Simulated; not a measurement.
Program: an electronic-structure code.

Input:

```yaml
accuracy: low
crystal:
  lattice:
    - [5.237598, 0.0, 0.0]
    - [-2.618799, 4.535893, 0.0]
    - [0.0, 0.0, 9.02292]
  atoms:
    - { symbol: K, position: [0.67622886, 0.36931305, 0.51004659] }
    - { symbol: K, position: [0.55797631, 0.3327348, -0.01752614] }
    - { symbol: Cd, position: [-0.09000219, -0.10461281, 0.25632569] }
    - { symbol: Cd, position: [-0.02448095, -0.02582283, 0.71473019] }
    - { symbol: C, position: [0.24290961, 0.55049594, 0.21126348] }
    - { symbol: C, position: [0.31849315, 0.66458093, 0.76058522] }
    - { symbol: O, position: [0.35796039, 0.82348894, 0.19632411] }
    - { symbol: O, position: [0.43741302, 0.45976497, 0.23240171] }
    - { symbol: O, position: [-0.03556545, 0.38014118, 0.20954091] }
    - { symbol: O, position: [0.04987509, 0.61349287, 0.75654344] }
    - { symbol: O, position: [0.37930849, 0.46213855, 0.7490809] }
    - { symbol: O, position: [0.54741802, 0.94615182, 0.7419601] }
    - { symbol: F, position: [0.07380349, 0.13961478, 0.46265537] }
    - { symbol: F, position: [-0.116194, -0.07232265, -0.04355498] }
basis:
  ecutwfc: 420.0
kpoints:
  mp_grid: { grid: [2, 2, 1] }
hamiltonian:
  xc: pbe
scf:
  occupations: { method: fermi_dirac, width: 0.05 }
  lower_state_search: "off"
  max_iter: 62
md:
  timestep: 1
  n_steps: 25
  ensemble: nve
  temperature: 30000.0
  initial_velocities: maxwell_boltzmann
  seed: 691039
```

Launched with:

```bash
$ dft run input.yaml --threads 1 --pin off --max-ram 3072MiB --backend cpu --events-out ev --progress --plain --runs-dir out
```

Is this a sound run?

The starting temperature is far beyond what bonds survive. The program accepted the input, but its numbers aren't properties of this system. All steps were run.

```
md step     0: t =     0.00 fs  T = 30000.0 K  F+E_penalty+E_count = -25109.74787456 eV  E_kin = 50.411400 eV  conserved = -25059.33647497 eV  (10 SCF iters)
md step     1: t =     1.00 fs  T = 29703.5 K  F+E_penalty+E_count = -25109.24811715 eV  E_kin = 49.913083 eV  conserved = -25059.33503423 eV  (11 SCF iters)
md step     2: t =     2.00 fs  T = 29014.7 K  F+E_penalty+E_count = -25108.06707558 eV  E_kin = 48.755639 eV  conserved = -25059.31143642 eV  (11 SCF iters)
md step     3: t =     3.00 fs  T = 28136.6 K  F+E_penalty+E_count = -25106.56095546 eV  E_kin = 47.280112 eV  conserved = -25059.28084343 eV  (11 SCF iters)
md step     4: t =     4.00 fs  T = 27309.2 K  F+E_penalty+E_count = -25105.16202634 eV  E_kin = 45.889810 eV  conserved = -25059.27221612 eV  (11 SCF iters)
md step     5: t =     5.00 fs  T = 26621.2 K  F+E_penalty+E_count = -25104.01598123 eV  E_kin = 44.733688 eV  conserved = -25059.28229305 eV  (8 SCF iters)
md step     6: t =     6.00 fs  T = 26017.8 K  F+E_penalty+E_count = -25103.00921302 eV  E_kin = 43.719811 eV  conserved = -25059.28940200 eV  (9 SCF iters)
md step     7: t =     7.00 fs  T = 25439.5 K  F+E_penalty+E_count = -25102.03960314 eV  E_kin = 42.748091 eV  conserved = -25059.29151175 eV  (8 SCF iters)
md step     8: t =     8.00 fs  T = 24859.9 K  F+E_penalty+E_count = -25101.06811417 eV  E_kin = 41.774136 eV  conserved = -25059.29397825 eV  (9 SCF iters)
md step     9: t =     9.00 fs  T = 24257.4 K  F+E_penalty+E_count = -25100.05710647 eV  E_kin = 40.761571 eV  conserved = -25059.29553510 eV  (8 SCF iters)
md step    10: t =    10.00 fs  T = 23619.1 K  F+E_penalty+E_count = -25098.98275820 eV  E_kin = 39.689114 eV  conserved = -25059.29364385 eV  (12 SCF iters)
md step    11: t =    11.00 fs  T = 22958.2 K  F+E_penalty+E_count = -25097.86830793 eV  E_kin = 38.578531 eV  conserved = -25059.28977711 eV  (9 SCF iters)
md step    12: t =    12.00 fs  T = 22303.0 K  F+E_penalty+E_count = -25096.76515091 eV  E_kin = 37.477550 eV  conserved = -25059.28760134 eV  (9 SCF iters)
md step    13: t =    13.00 fs  T = 21669.3 K  F+E_penalty+E_count = -25095.70168785 eV  E_kin = 36.412635 eV  conserved = -25059.28905305 eV  (8 SCF iters)
md step    14: t =    14.00 fs  T = 21044.6 K  F+E_penalty+E_count = -25094.65521572 eV  E_kin = 35.362943 eV  conserved = -25059.29227224 eV  (8 SCF iters)
md step    15: t =    15.00 fs  T = 20403.7 K  F+E_penalty+E_count = -25093.57797140 eV  E_kin = 34.285960 eV  conserved = -25059.29201121 eV  (8 SCF iters)
md step    16: t =    16.00 fs  T = 19743.8 K  F+E_penalty+E_count = -25092.46367760 eV  E_kin = 33.177032 eV  conserved = -25059.28664524 eV  (10 SCF iters)
md step    17: t =    17.00 fs  T = 19095.0 K  F+E_penalty+E_count = -25091.36713083 eV  E_kin = 32.086803 eV  conserved = -25059.28032806 eV  (10 SCF iters)
md step    18: t =    18.00 fs  T = 18510.1 K  F+E_penalty+E_count = -25090.37530902 eV  E_kin = 31.103928 eV  conserved = -25059.27138109 eV  (11 SCF iters)
md step    19: t =    19.00 fs  T = 18061.0 K  F+E_penalty+E_count = -25089.61117308 eV  E_kin = 30.349268 eV  conserved = -25059.26190481 eV  (9 SCF iters)
md step    20: t =    20.00 fs  T = 17822.3 K  F+E_penalty+E_count = -25089.20382885 eV  E_kin = 29.948274 eV  conserved = -25059.25555451 eV  (11 SCF iters)
md step    21: t =    21.00 fs  T = 17843.2 K  F+E_penalty+E_count = -25089.23825911 eV  E_kin = 29.983430 eV  conserved = -25059.25482888 eV  (11 SCF iters)
md step    22: t =    22.00 fs  T = 18124.9 K  F+E_penalty+E_count = -25089.71870609 eV  E_kin = 30.456729 eV  conserved = -25059.26197717 eV  (11 SCF iters)
md step    23: t =    23.00 fs  T = 18599.7 K  F+E_penalty+E_count = -25090.53551864 eV  E_kin = 31.254579 eV  conserved = -25059.28093976 eV  (10 SCF iters)
md step    24: t =    24.00 fs  T = 19120.6 K  F+E_penalty+E_count = -25091.43422167 eV  E_kin = 32.129812 eV  conserved = -25059.30441012 eV  (9 SCF iters)
md step    25: t =    25.00 fs  T = 19502.4 K  F+E_penalty+E_count = -25092.09499378 eV  E_kin = 32.771375 eV  conserved = -25059.32361912 eV  (11 SCF iters)
```

Cost: the PBE dynamics run behind this (14 atoms in its input) took 1.8 min of wall time on one thread of Arm Neoverse V1, with a peak memory of 0.49 GiB. The host was shared, so the time is rough. The program was a development build.
